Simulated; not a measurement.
# GaP: lattice vibrations and screening, part 3 of 4

This session takes GaP and sets out to find the equilibrium cell, tighten the relaxation for response calculations, compute its response and get the zone-centre modes.

DFT PBE, scalar-relativistic, plane waves, PAW. Earlier steps stand in the parts before.

## (4) Tight relaxation for the response runs

Response functions are second derivatives at a minimum, so forces and stress are first brought close to zero on the mesh and occupations that the response runs use.

Contents of input.yaml:

```yaml
crystal:
  lattice:
    - [0.0, 2.7588581532, 2.7588581532]
    - [2.7588581532, 0.0, 2.7588581532]
    - [2.7588581532, 2.7588581532, 0.0]
  atoms:
    - { symbol: Ga, position: [0.0, 0.0, 0.0] }
    - { symbol: P, position: [0.25, 0.25, 0.25] }
basis:
  ecutwfc: 240.0
kpoints:
  mp_grid: { grid: [8, 8, 8] }
hamiltonian:
  xc: pbe
scf:
  occupations: { method: fixed }
output:
  forces: true
  stress: true
  eigenvalues: true
relax:
  adjacent_minimum: "off"
  f_tol: 0.001
  max_steps: 60
  cell: { stress_tol: 0.01 }
```

Run with:

```sh
> dft run input.yaml --threads 1 --pin off --max-ram 2560MiB --backend cpu --events-out ev --progress --plain --runs-dir out
```

The program printed:

```text
Warning: basis.ecutwfc = 240 eV is below the records' recommended 420 eV, and the density's cutoff is lower with it unless basis.ecutrho_ratio is high enough to keep the records' density cutoff: compare with a run at a higher cutoff
Warning: RAYON_NUM_THREADS=1 ignored (pool sized by the plan → 1); use --threads N
Engine: dft, aarch64-unknown-linux-gnu
Pseudopotentials: kind: paw
Pseudopotential: Ga, paw, valence charge 13, recommended cutoff 420 eV (normal), Ga.paw
Pseudopotential: P, paw, valence charge 5, recommended cutoff 420 eV (normal), P.paw
Functional definition: PBE
  parameter kappa = 0.804
  parameter beta = 0.06672455060314922
  exchange = pbe_x(kappa = kappa, mu = beta*pi^2/3)
  correlation = pbe_c(beta = beta)
Crystal: 2 atoms, lattice volume = 41.997 Å³
Basis set: ecut = 240 eV, 339 PW (Γ), exchange–correlation on 40×40×40 points (8 copies of the dense FFT grid, shifted against one another)
Bands: 13, of which v1, the nominal top of the filled ones, is band 9 counted from 1 (8 counted from 0)
Symmetry: 24 space group operations
Space group: F-43m (ITA 216), of the structure as read, at distance tolerance 3.5e-5 Å
k-points: 29 of 512 (time reversal used)
Non-local potential: Ga, projectors of the file, l = 0: 2, l = 1: 2, l = 2: 3, l = 3: 1
Non-local potential: P, projectors of the file, l = 0: 2, l = 1: 2, l = 2: 2
PAW form: soft (Blöchl's): semilocal exchange-correlation on the pseudo side does not see the compensation charge
PAW one-centre angular grid: Ga, 590 points (default); XC on 64 Gauss nodes
PAW one-centre angular grid: P, 110 points (default); XC on 64 Gauss nodes
Initial density: superposition of atomic densities (neutral atoms: chi_scale 0, normalization atom), corrected by the library's trained network
Initial wavefunctions: pseudopotential atomic-orbital guess
Functional: x = pbe(κ = 0.804, μ = 0.2195149727645171), c = pbe(β = 0.06672455060314922)
SCF iter   1: F=—  HF=-4537.755806 eV  |F-HF|=—  |Δ(HF+E_count)|=         —  Δρ=1.19e-2  dr2=2.45e-2  ethr=1.77e-3  ⟨swp⟩=5.2  Hψ=1884  notcnv=0  defer=46
preconditioner: auto → none  [insulator: Δε(μ)=1.559 eV  Ē_g=15.325 eV  n_scr=14 (ndim 8)  ℏωp=24.3 eV  f_vac=0.037  ε∞_Penn≈3.5]
SCF iter   2: F=—  HF=-4537.475011 eV  |F-HF|=—  |Δ(HF+E_count)|=   2.81e-1  Δρ=1.44e-2  dr2=5.91e-2  ethr=1.36e-4  ⟨swp⟩=3.7  Hψ=1154  notcnv=0  defer=53
SCF iter   3: F=—  HF=-4537.462549 eV  |F-HF|=—  |Δ(HF+E_count)|=   1.25e-2  Δρ=5.08e-3  dr2=5.83e-3  ethr=1.36e-4  ⟨swp⟩=3.5  Hψ=716  notcnv=0  defer=53
SCF iter   4: F=—  HF=-4537.461411 eV  |F-HF|=—  |Δ(HF+E_count)|=   1.14e-3  Δρ=1.40e-3  dr2=1.41e-3  ethr=3.24e-5  ⟨swp⟩=2.3  Hψ=713  notcnv=0  defer=54
SCF iter   5: F=—  HF=-4537.460926 eV  |F-HF|=—  |Δ(HF+E_count)|=   4.85e-4  Δρ=1.81e-4  dr2=1.19e-5  ethr=7.85e-6  ⟨swp⟩=2.4  Hψ=563  notcnv=0  defer=55
SCF iter   6: F=—  HF=-4537.460981 eV  |F-HF|=—  |Δ(HF+E_count)|=   5.55e-5  Δρ=2.05e-5  dr2=1.03e-7  ethr=6.61e-8  ⟨swp⟩=2.4  Hψ=529  notcnv=0  defer=37
SCF iter   7: F=-4537.460981 eV  HF=-4537.460981 eV  |F-HF|=5.03e-10  |Δ(HF+E_count)|=   5.86e-8  Δρ=2.10e-6  dr2=2.04e-9  ethr=5.56e-10  ⟨swp⟩=7.1  Hψ=2014  notcnv=0
SCF 1 converged in 7 iterations: F = -4537.460981 eV  dr2 = 2.04e-9
relax step   1: F+E_penalty+E_count = -4537.46098138 eV  Δ(F+E_penalty+E_count) = +0.000e0 eV  max|allowed force component| = 2.591e-16 eV/Å  Δτ_max = 0.0000 Å  P = +0.049 GPa  Ω = 41.997 Å³  (7 SCF iters, dr2 threshold 1.00e-7 eV, accepted)
Crystal: 2 atoms, lattice volume = 42.016 Å³
Initial density: handed on by an earlier stage of this run
Initial wavefunctions: those handed on with the density
iter 1 solved again at ethr=2.76e-9 eV; its pass at ethr=3.10e-3 eV (dr2=4.96e-7 eV) is discarded
SCF iter   1: F=—  HF=-4537.454972 eV  |F-HF|=—  |Δ(HF+E_count)|=         —  Δρ=4.44e-5  dr2=5.50e-7  ethr=2.76e-9  ⟨swp⟩=2.9  Hψ=2181  notcnv=0
preconditioner: auto → none  [insulator: Δε(μ)=1.577 eV  Ē_g=16.135 eV  n_scr=14 (ndim 8)  ℏωp=24.3 eV  f_vac=0.033  ε∞_Penn≈3.3]
SCF iter   2: F=—  HF=-4537.455029 eV  |F-HF|=—  |Δ(HF+E_count)|=   5.66e-5  Δρ=2.70e-5  dr2=2.17e-7  ethr=2.76e-9  ⟨swp⟩=2.0  Hψ=638  notcnv=0
SCF iter   3: F=—  HF=-4537.455029 eV  |F-HF|=—  |Δ(HF+E_count)|=   2.06e-8  Δρ=1.09e-5  dr2=2.79e-8  ethr=1.20e-9  ⟨swp⟩=2.2  Hψ=467  notcnv=0
SCF iter   4: F=—  HF=-4537.455029 eV  |F-HF|=—  |Δ(HF+E_count)|=   4.06e-9  Δρ=3.33e-6  dr2=7.80e-9  ethr=1.55e-10  ⟨swp⟩=2.2  Hψ=615  notcnv=0
SCF iter   5: F=-4537.455029 eV  HF=-4537.455029 eV  |F-HF|=1.82e-11  |Δ(HF+E_count)|=   2.43e-9  Δρ=2.97e-7  dr2=3.87e-11  ethr=3.30e-11  ⟨swp⟩=5.7  Hψ=1755  notcnv=0
SCF 2 converged in 5 iterations: F = -4537.455029 eV  dr2 = 3.87e-11
relax step   2: F+E_penalty+E_count = -4537.45502880 eV  Δ(F+E_penalty+E_count) = +5.953e-3 eV  max|allowed force component| = 1.052e-16 eV/Å  Δτ_max = 0.0000 Å  P = -0.097 GPa  Ω = 42.016 Å³  energy of the carried Pulay correction = -5.950e-3 eV  (5 SCF iters, dr2 threshold 5.94e-9 eV, rejected (line search))
Crystal: 2 atoms, lattice volume = 42.003 Å³
iter 1 solved again at ethr=1.28e-9 eV; its pass at ethr=3.10e-3 eV (dr2=2.30e-7 eV) is discarded
SCF iter   1: F=—  HF=-4537.458929 eV  |F-HF|=—  |Δ(HF+E_count)|=         —  Δρ=3.03e-5  dr2=2.53e-7  ethr=1.28e-9  ⟨swp⟩=2.9  Hψ=2160  notcnv=0
preconditioner: auto → none  [insulator: Δε(μ)=1.578 eV  Ē_g=16.139 eV  n_scr=14 (ndim 8)  ℏωp=24.3 eV  f_vac=0.033  ε∞_Penn≈3.3]
SCF iter   2: F=—  HF=-4537.458986 eV  |F-HF|=—  |Δ(HF+E_count)|=   5.73e-5  Δρ=1.78e-5  dr2=9.27e-8  ethr=1.28e-9  ⟨swp⟩=2.0  Hψ=638  notcnv=0
SCF iter   3: F=—  HF=-4537.458986 eV  |F-HF|=—  |Δ(HF+E_count)|=   1.14e-8  Δρ=7.10e-6  dr2=1.16e-8  ethr=5.15e-10  ⟨swp⟩=2.2  Hψ=467  notcnv=0
SCF iter   4: F=—  HF=-4537.458986 eV  |F-HF|=—  |Δ(HF+E_count)|=   1.21e-9  Δρ=2.23e-6  dr2=3.51e-9  ethr=6.44e-11  ⟨swp⟩=2.1  Hψ=627  notcnv=0
SCF iter   5: F=—  HF=-4537.458986 eV  |F-HF|=—  |Δ(HF+E_count)|=   1.15e-9  Δρ=2.01e-7  dr2=1.74e-11  ethr=1.95e-11  ⟨swp⟩=2.0  Hψ=491  notcnv=0
SCF iter   6: F=-4537.458986 eV  HF=-4537.458986 eV  |F-HF|=0.00e0  |Δ(HF+E_count)|=  3.64e-12  Δρ=2.76e-8  dr2=3.27e-13  ethr=1.00e-12  ⟨swp⟩=4.7  Hψ=2208  notcnv=0
SCF 3 converged in 6 iterations: F = -4537.458986 eV  dr2 = 3.27e-13
relax step   3: F+E_penalty+E_count = -4537.45898644 eV  Δ(F+E_penalty+E_count) = +1.995e-3 eV  max|allowed force component| = 7.748e-17 eV/Å  Δτ_max = 0.0000 Å  P = +0.000 GPa  Ω = 42.003 Å³  energy of the carried Pulay correction = -1.996e-3 eV  (6 SCF iters, accepted)
[... from here on, the SCF cycles and remarks between the steps are left out ...]
relax step   4: F+E_penalty+E_count = -4537.45898644 eV  Δ(F+E_penalty+E_count) = +1.819e-12 eV  max|allowed force component| = 7.748e-17 eV/Å  Δτ_max = 0.0000 Å  P = +0.044 GPa  Ω = 42.003 Å³  stress off target by 4.43e-2 GPa  SCF on the basis re-selected at this cell (its energy is not comparable with the rows above)  (6 SCF iters)
relax step   5: F+E_penalty+E_count = -4537.45717240 eV  Δ(F+E_penalty+E_count) = +1.814e-3 eV  max|allowed force component| = 1.712e-16 eV/Å  Δτ_max = 0.0000 Å  P = +0.012 GPa  Ω = 42.009 Å³  energy of the carried Pulay correction = -1.815e-3 eV  (3 SCF iters, dr2 threshold 4.90e-9 eV, accepted)
relax step   6: F+E_penalty+E_count = -4537.45648855 eV  Δ(F+E_penalty+E_count) = +6.838e-4 eV  max|allowed force component| = 1.064e-16 eV/Å  Δτ_max = 0.0000 Å  P = -0.000 GPa  Ω = 42.011 Å³  energy of the carried Pulay correction = -2.499e-3 eV  (4 SCF iters, dr2 threshold 3.67e-10 eV, accepted)
relax step   7: F+E_penalty+E_count = -4537.45648855 eV  Δ(F+E_penalty+E_count) = -3.001e-11 eV  max|allowed force component| = 7.286e-17 eV/Å  Δτ_max = 0.0000 Å  P = +0.039 GPa  Ω = 42.011 Å³  stress off target by 3.86e-2 GPa  SCF on the basis re-selected at this cell (its energy is not comparable with the rows above)  (5 SCF iters)
relax step   8: F+E_penalty+E_count = -4537.45437368 eV  Δ(F+E_penalty+E_count) = +2.115e-3 eV  max|allowed force component| = 2.267e-16 eV/Å  Δτ_max = 0.0000 Å  P = +0.001 GPa  Ω = 42.018 Å³  energy of the carried Pulay correction = -2.116e-3 eV  (4 SCF iters, dr2 threshold 3.72e-9 eV, accepted)
relax step   9: F+E_penalty+E_count = -4537.45437368 eV  Δ(F+E_penalty+E_count) = -4.839e-10 eV  max|allowed force component| = 2.082e-16 eV/Å  Δτ_max = 0.0000 Å  P = +0.034 GPa  Ω = 42.018 Å³  stress off target by 3.38e-2 GPa  SCF on the basis re-selected at this cell (its energy is not comparable with the rows above)  (4 SCF iters)
relax step  10: F+E_penalty+E_count = -4537.45215184 eV  Δ(F+E_penalty+E_count) = +2.222e-3 eV  max|allowed force component| = 1.897e-16 eV/Å  Δτ_max = 0.0000 Å  P = -0.006 GPa  Ω = 42.025 Å³  energy of the carried Pulay correction = -2.222e-3 eV  (4 SCF iters, dr2 threshold 2.85e-9 eV, accepted)
relax step  11: F+E_penalty+E_count = -4537.45215184 eV  Δ(F+E_penalty+E_count) = -4.602e-10 eV  max|allowed force component| = 1.989e-16 eV/Å  Δτ_max = 0.0000 Å  P = +0.029 GPa  Ω = 42.025 Å³  stress off target by 2.88e-2 GPa  SCF on the basis re-selected at this cell (its energy is not comparable with the rows above)  (4 SCF iters)
relax step  12: F+E_penalty+E_count = -4537.45053979 eV  Δ(F+E_penalty+E_count) = +1.612e-3 eV  max|allowed force component| = 2.174e-16 eV/Å  Δτ_max = 0.0000 Å  P = -0.000 GPa  Ω = 42.030 Å³  energy of the carried Pulay correction = -1.613e-3 eV  (4 SCF iters, dr2 threshold 2.07e-9 eV, accepted)
relax step  13: F+E_penalty+E_count = -4537.45053979 eV  Δ(F+E_penalty+E_count) = -2.765e-10 eV  max|allowed force component| = 1.434e-16 eV/Å  Δτ_max = 0.0000 Å  P = +0.025 GPa  Ω = 42.030 Å³  stress off target by 2.51e-2 GPa  SCF on the basis re-selected at this cell (its energy is not comparable with the rows above)  (4 SCF iters)
relax step  14: F+E_penalty+E_count = -4537.44913035 eV  Δ(F+E_penalty+E_count) = +1.409e-3 eV  max|allowed force component| = 2.082e-16 eV/Å  Δτ_max = 0.0000 Å  P = -0.000 GPa  Ω = 42.035 Å³  energy of the carried Pulay correction = -1.410e-3 eV  (4 SCF iters, dr2 threshold 1.58e-9 eV, accepted)
relax step  15: F+E_penalty+E_count = -4537.44913035 eV  Δ(F+E_penalty+E_count) = -1.664e-10 eV  max|allowed force component| = 1.619e-16 eV/Å  Δτ_max = 0.0000 Å  P = +0.022 GPa  Ω = 42.035 Å³  stress off target by 2.20e-2 GPa  SCF on the basis re-selected at this cell (its energy is not comparable with the rows above)  (4 SCF iters)
relax step  16: F+E_penalty+E_count = -4537.44789807 eV  Δ(F+E_penalty+E_count) = +1.232e-3 eV  max|allowed force component| = 2.082e-16 eV/Å  Δτ_max = 0.0000 Å  P = -0.000 GPa  Ω = 42.039 Å³  energy of the carried Pulay correction = -1.233e-3 eV  (4 SCF iters, dr2 threshold 1.21e-9 eV, accepted)
relax step  17: F+E_penalty+E_count = -4537.44789807 eV  Δ(F+E_penalty+E_count) = -1.664e-10 eV  max|allowed force component| = 1.527e-16 eV/Å  Δτ_max = 0.0000 Å  P = +0.019 GPa  Ω = 42.039 Å³  stress off target by 1.92e-2 GPa  SCF on the basis re-selected at this cell (its energy is not comparable with the rows above)  (4 SCF iters)
relax step  18: F+E_penalty+E_count = -4537.44682070 eV  Δ(F+E_penalty+E_count) = +1.077e-3 eV  max|allowed force component| = 1.804e-16 eV/Å  Δτ_max = 0.0000 Å  P = -0.000 GPa  Ω = 42.042 Å³  energy of the carried Pulay correction = -1.078e-3 eV  (4 SCF iters, dr2 threshold 9.21e-10 eV, accepted)
relax step  19: F+E_penalty+E_count = -4537.44682070 eV  Δ(F+E_penalty+E_count) = -1.201e-10 eV  max|allowed force component| = 1.712e-16 eV/Å  Δτ_max = 0.0000 Å  P = +0.017 GPa  Ω = 42.042 Å³  stress off target by 1.68e-2 GPa  SCF on the basis re-selected at this cell (its energy is not comparable with the rows above)  (5 SCF iters)
relax step  20: F+E_penalty+E_count = -4537.44587879 eV  Δ(F+E_penalty+E_count) = +9.419e-4 eV  max|allowed force component| = 8.789e-17 eV/Å  Δτ_max = 0.0000 Å  P = +0.000 GPa  Ω = 42.045 Å³  energy of the carried Pulay correction = -9.421e-4 eV  (4 SCF iters, dr2 threshold 7.03e-10 eV, accepted)
relax step  21: F+E_penalty+E_count = -4537.44587879 eV  Δ(F+E_penalty+E_count) = -1.237e-10 eV  max|allowed force component| = 9.714e-17 eV/Å  Δτ_max = 0.0000 Å  P = +0.015 GPa  Ω = 42.045 Å³  stress off target by 1.47e-2 GPa  SCF on the basis re-selected at this cell (its energy is not comparable with the rows above)  (5 SCF iters)
relax step  22: F+E_penalty+E_count = -4537.44505500 eV  Δ(F+E_penalty+E_count) = +8.238e-4 eV  max|allowed force component| = 5.204e-17 eV/Å  Δτ_max = 0.0000 Å  P = -0.000 GPa  Ω = 42.048 Å³  energy of the carried Pulay correction = -8.239e-4 eV  (4 SCF iters, dr2 threshold 5.37e-10 eV, accepted)
relax step  23: F+E_penalty+E_count = -4537.44505500 eV  Δ(F+E_penalty+E_count) = -1.028e-10 eV  max|allowed force component| = 1.342e-16 eV/Å  Δτ_max = 0.0000 Å  P = +0.013 GPa  Ω = 42.048 Å³  stress off target by 1.28e-2 GPa  SCF on the basis re-selected at this cell (its energy is not comparable with the rows above)  (5 SCF iters)
relax step  24: F+E_penalty+E_count = -4537.44433488 eV  Δ(F+E_penalty+E_count) = +7.201e-4 eV  max|allowed force component| = 4.626e-17 eV/Å  Δτ_max = 0.0000 Å  P = -0.000 GPa  Ω = 42.050 Å³  energy of the carried Pulay correction = -7.202e-4 eV  (4 SCF iters, dr2 threshold 4.10e-10 eV, accepted)
relax step  25: F+E_penalty+E_count = -4537.44433488 eV  Δ(F+E_penalty+E_count) = -5.457e-11 eV  max|allowed force component| = 5.089e-17 eV/Å  Δτ_max = 0.0000 Å  P = +0.011 GPa  Ω = 42.050 Å³  stress off target by 1.12e-2 GPa  SCF on the basis re-selected at this cell (its energy is not comparable with the rows above)  (5 SCF iters)
relax step  26: F+E_penalty+E_count = -4537.44370528 eV  Δ(F+E_penalty+E_count) = +6.296e-4 eV  max|allowed force component| = 5.435e-17 eV/Å  Δτ_max = 0.0000 Å  P = -0.000 GPa  Ω = 42.052 Å³  energy of the carried Pulay correction = -6.297e-4 eV  (4 SCF iters, dr2 threshold 3.14e-10 eV, accepted)
iter 1 solved again at ethr=7.82e-8 eV; its pass at ethr=3.10e-3 eV (dr2=1.41e-5 eV) is discarded
SCF iter   1: F=—  HF=-4537.443652 eV  |F-HF|=—  |Δ(HF+E_count)|=         —  Δρ=9.41e-7  dr2=1.30e-10  ethr=7.82e-8  ⟨swp⟩=4.6  Hψ=3129  notcnv=0  defer=55
eigensolver tolerance schedule: the retry pair's looser diagonalisation over-reported the residual by 107988.17 of it (diagonalisation noise at an unbounded share of the residual, at the tolerance the schedule requests for it); recorded, not acted on — ethr = c·dr2/N_el stays at c = 1.0e-1
SCF iter   2: F=—  HF=-4537.443705 eV  |F-HF|=—  |Δ(HF+E_count)|=   5.36e-5  Δρ=4.84e-7  dr2=4.74e-11  ethr=7.24e-13 (applied; sched 1.00e-12)  ⟨swp⟩=4.0  Hψ=874  notcnv=0  defer=47
SCF iter   3: F=—  HF=-4537.443705 eV  |F-HF|=—  |Δ(HF+E_count)|=  7.28e-12  Δρ=3.02e-7  dr2=1.34e-11  ethr=2.63e-13 (applied; sched 1.00e-12)  ⟨swp⟩=2.3  Hψ=556  notcnv=0  defer=47
SCF iter   4: F=—  HF=-4537.443705 eV  |F-HF|=—  |Δ(HF+E_count)|=  9.09e-13  Δρ=1.06e-7  dr2=1.44e-12  ethr=7.44e-14 (applied; sched 1.00e-12)  ⟨swp⟩=2.2  Hψ=478  notcnv=0  defer=47
SCF iter   5: F=-4537.443705 eV  HF=-4537.443705 eV  |F-HF|=9.09e-13  |Δ(HF+E_count)|=  1.82e-12  Δρ=3.36e-8  dr2=1.84e-13  ethr=1.00e-12  ⟨swp⟩=8.6  Hψ=2123  notcnv=0
SCF 27 converged in 5 iterations: F = -4537.443705 eV  dr2 = 1.84e-13
relax step  27: F+E_penalty+E_count = -4537.44370528 eV  Δ(F+E_penalty+E_count) = -3.456e-11 eV  max|allowed force component| = 1.064e-16 eV/Å  Δτ_max = 0.0000 Å  P = +0.010 GPa  Ω = 42.052 Å³  stress off target by 9.79e-3 GPa  SCF on the basis re-selected at this cell (its energy is not comparable with the rows above)  (5 SCF iters)
basis re-selected at this cell: Δ(F+E_penalty+E_count) = -3.456e-11 eV, ΔP = +0.010 GPa vs the last step (what re-selecting the basis moved, of the pressure what is left beyond the Pulay correction that the steps carried, after the strain that the cell walked since its last selection, with what the two solves' SCF thresholds leave and, on support functions, any second-order correction that the steps lacked; it is no measure of the basis error at this ecutwfc). This SCF's stress stands 9.79e-3 GPa from its target on what of the cell is left free (relax.cell.stress_tol is 1.00e-2 GPa) and its largest allowed force component is 1.06e-16 eV/Å (relax.f_tol is 1.00e-3 eV/Å): within both
SCF converged after 5 iterations
Free energy (F): -4537.443705 eV
Harris-Foulkes:  -4537.443705 eV  (|F-HF|=9.09e-13)
Internal energy: -4537.443705 eV  (E = F + TS)
E sigma→0 (E₀):  -4537.443705 eV
Fermi energy:    6.586543 eV
--- Per-component energies (eV) ---
  E_band       = -79.392120
  E_kinetic    = 186.144415
  E_local      = -2234.124479  (includes V_loc(G=0)·N_el)
  E_nonlocal   = 480.255768
  E_hartree    = 1035.051294
  E_xc         = -129.853913
  E_vxc        = -117.789980  (∫ρ·V_xc dr)
  E_paw        = -2578.787600  (= ΣΔE_a)
  E_vpaw       = -463.938055  (= ΣTr[D̂ρ^β])
  E_aug_tail   = -0.042374  (compensation charges beyond the density's cutoff)
  E_ewald      = -1296.086817
  E_smearing   = -0.000000  (= −TS)
  E_closure    = 0.000000  (closes the sum)
  Σ components = -4537.443705   (vs F -4537.443705, Δ=0.00e0)
--- Forces (eV/Å), atoms counted from 1 ---
  atom   1  Ga     0.00000000    -0.00000000    -0.00000000
  atom   2  P     -0.00000000     0.00000000     0.00000000
  max |Σ_I F_I| component: 4.63e-17 eV/Å
--- Stress (GPa, compression-positive) ---
        0.009789      -0.000000      -0.000000
       -0.000000       0.009789      -0.000000
       -0.000000      -0.000000       0.009789
  P = ⅓ Tr σ = 0.0098 GPa (0.098 kbar)
--- Band table (eV; the first three rows and the last of 29) ---
  k-point 0: bands = ["-9.2303", "-9.2303", "-9.2303", "-9.1119", "-9.1119", "-5.5767", "6.5865", "6.5865", "6.5865", "8.1692", "10.5109", "10.5109", "10.5109"]
  k-point 1: bands = ["-9.2341", "-9.2072", "-9.2072", "-9.1142", "-9.1142", "-5.3881", "4.9725", "6.3728", "6.3728", "8.8685", "10.8483", "10.8483", "11.0094"]
  k-point 2: bands = ["-9.2482", "-9.2482", "-9.1984", "-9.1877", "-9.1877", "-4.8627", "2.7935", "5.9532", "5.9532", "8.6357", "11.3437", "11.3437", "12.7763"]
  k-point 28: bands = ["-9.3046", "-9.2761", "-9.2344", "-9.2323", "-9.1394", "-2.7504", "0.1758", "3.1817", "3.3468", "11.2545", "11.3210", "12.6262", "12.7829"]
--- Relaxed structure (15 steps of the walk, 14 accepted, 12 SCFs on fresh bases) ---
  F+E_penalty+E_count = -4537.44370528 eV   max|allowed force component| = 1.064e-16 eV/Å   (the final SCF, on the basis selected at the relaxed cell)
  cell:  # Å, volume = 42.0522 Å³
    - [-4.2800762993753515e-33, 2.7600663684273936, 2.7600663684273936]
    - [2.7600663684273936, -3.4547002352879587e-32, 2.7600663684273936]
    - [2.7600663684273936, 2.7600663684273936, 7.23584446743498e-33]
  atoms:
    - { symbol: Ga, position: [2.7370926319135304e-33, -2.007007349649671e-34, 6.108283238064174e-35] }
    - { symbol: P, position: [0.25, 0.25, 0.25] }
```

It took 28 s on 1 thread of Arm Neoverse V1, shared host; peak memory 0.27 GiB.

Step by step:

| step | energy from step 1 (eV/cell) | largest force component (eV/Å) | pressure (GPa) | volume (Å³) |
| --- | --- | --- | --- | --- |
| 1 | 0.0000 | 0.0000 | 0.05 | 42.00 |
| 2 | 0.0060 | 0.0000 | -0.10 | 42.02 |
| 3 | 0.0020 | 0.0000 | 0.00 | 42.00 |
| 4 | 0.0020 | 0.0000 | 0.04 | 42.00 |
| 5 | 0.0038 | 0.0000 | 0.01 | 42.01 |
| 6 | 0.0045 | 0.0000 | 0.00 | 42.01 |
| 7 | 0.0045 | 0.0000 | 0.04 | 42.01 |
| 8 | 0.0066 | 0.0000 | 0.00 | 42.02 |
| 9 | 0.0066 | 0.0000 | 0.03 | 42.02 |
| 10 | 0.0088 | 0.0000 | -0.01 | 42.03 |
| 11 | 0.0088 | 0.0000 | 0.03 | 42.03 |
| 12 | 0.0104 | 0.0000 | 0.00 | 42.03 |
| 13 | 0.0104 | 0.0000 | 0.03 | 42.03 |
| 14 | 0.0119 | 0.0000 | 0.00 | 42.03 |
| 15 | 0.0119 | 0.0000 | 0.02 | 42.03 |
| 16 | 0.0131 | 0.0000 | 0.00 | 42.04 |
| 17 | 0.0131 | 0.0000 | 0.02 | 42.04 |
| 18 | 0.0142 | 0.0000 | 0.00 | 42.04 |
| 19 | 0.0142 | 0.0000 | 0.02 | 42.04 |
| 20 | 0.0151 | 0.0000 | 0.00 | 42.05 |
| 21 | 0.0151 | 0.0000 | 0.01 | 42.05 |
| 22 | 0.0159 | 0.0000 | 0.00 | 42.05 |
| 23 | 0.0159 | 0.0000 | 0.01 | 42.05 |
| 24 | 0.0166 | 0.0000 | 0.00 | 42.05 |
| 25 | 0.0166 | 0.0000 | 0.01 | 42.05 |
| 26 | 0.0173 | 0.0000 | 0.00 | 42.05 |
| 27 | 0.0173 | 0.0000 | 0.01 | 42.05 |

Step 1 is the start. Steps 4, 7, 9, 11, 13, 15, 17, 19 and more each repeat the geometry before them on a plane-wave basis chosen anew, so the energy can jump there without any move. Step 2 was tried and not accepted. The walk judges its steps with a correction for the finite basis (Pulay term) that this column leaves out, so accepted steps can climb here and lower ones be refused. The cutoff lies under the recommended one, as the log warns, so the cell and pressures carry a basis error.

Lengths and angles in the start's conventional setting:

|  | before | after | change |
| --- | --- | --- | --- |
| a (Å) | 5.518 | 5.520 | 0.0 % |
| b (Å) | 5.518 | 5.520 | 0.0 % |
| c (Å) | 5.518 | 5.520 | 0.0 % |
| volume (Å³/atom) | 21.00 | 21.03 | +0.1 % |
| shortest distance (Å) | 2.389 | 2.390 | 0.0 % |
| space group (0.01 Å) | F-43m | F-43m | same |

The run keeps the 24 symmetry operations of the start, so it could not have lowered the symmetry.

(Continued in part 4 of 4.)
